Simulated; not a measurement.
Program: an electronic-structure code.

Input file:

```yaml
crystal:
  lattice:
    - [0.0, 3.5161, 4.1043]
    - [3.5161, 0.0, 4.1043]
    - [3.5161, 3.5161, 0.0]
  atoms:
    - { symbol: C, position: [-0.05189819, -0.0061187, 0.07140038] }
    - { symbol: C, position: [0.2198552, 0.36774302, 0.22083891] }
    - { symbol: O, position: [-0.03582172, 0.00778353, 0.29001127] }
    - { symbol: O, position: [0.4224481, 0.11417856, 0.1731841] }
    - { symbol: O, position: [-0.00566374, -0.01456322, 0.8208126] }
    - { symbol: O, position: [-0.06044203, 0.54655963, 0.26436298] }
    - { symbol: C, position: [0.5295716, 0.51998461, 0.41286298] }
    - { symbol: C, position: [0.85633098, 0.60797745, 0.78182501] }
    - { symbol: O, position: [0.46893476, 0.54614837, 0.66602775] }
    - { symbol: O, position: [1.07482865, 0.37444776, 0.81375731] }
    - { symbol: O, position: [0.46867415, 0.50026439, 0.22010551] }
    - { symbol: O, position: [0.63239696, 0.85759182, 0.78562278] }
    - { symbol: Li, position: [0.3672996, 0.96776346, 0.58393032], spin: 1.0 }
magnetization:
  spin_polarized: true
basis:
  ecutwfc: 420.0
kpoints:
  mp_grid: { grid: [3, 3, 3] }
hamiltonian:
  xc: pbe
  dispersion: d3bj
scf:
  occupations: { method: fermi_dirac, width: 0.02 }
  lower_state_search: "off"
  max_iter: 64
md:
  timestep: 1.5
  n_steps: 25
  ensemble: nvt_langevin
  temperature: 100000.0
  initial_velocities: maxwell_boltzmann
  seed: 179189
  friction: 0.5
```

Launched with:

```bash
$ dft run input.yaml --threads 1 --pin off --max-ram 3072MiB --backend cpu --events-out ev --progress --plain --runs-dir out
```

Task: Is this a sound run?

Result: The starting temperature is far beyond what bonds survive. The program accepted the input, but its numbers aren't properties of this system. The calculation hadn't finished when its time ran out.

```
md step     0: t =     0.00 fs  T = 92307.7 K  F+E_penalty+E_count = -5738.85431130 eV  E_kin = 155.111999 eV  (18 SCF iters)
[... lines left out ...]
Error: SIGTERM received: cancelled by the caller after 8 completed SCF iterations
```

The PBE-D3(BJ) dynamics run behind this (13 atoms in its input) was stopped at its time limit after 4 min of wall time on one thread of Arm Neoverse V2, with a peak memory of 0.55 GiB. The host was shared, and the program was a development build.
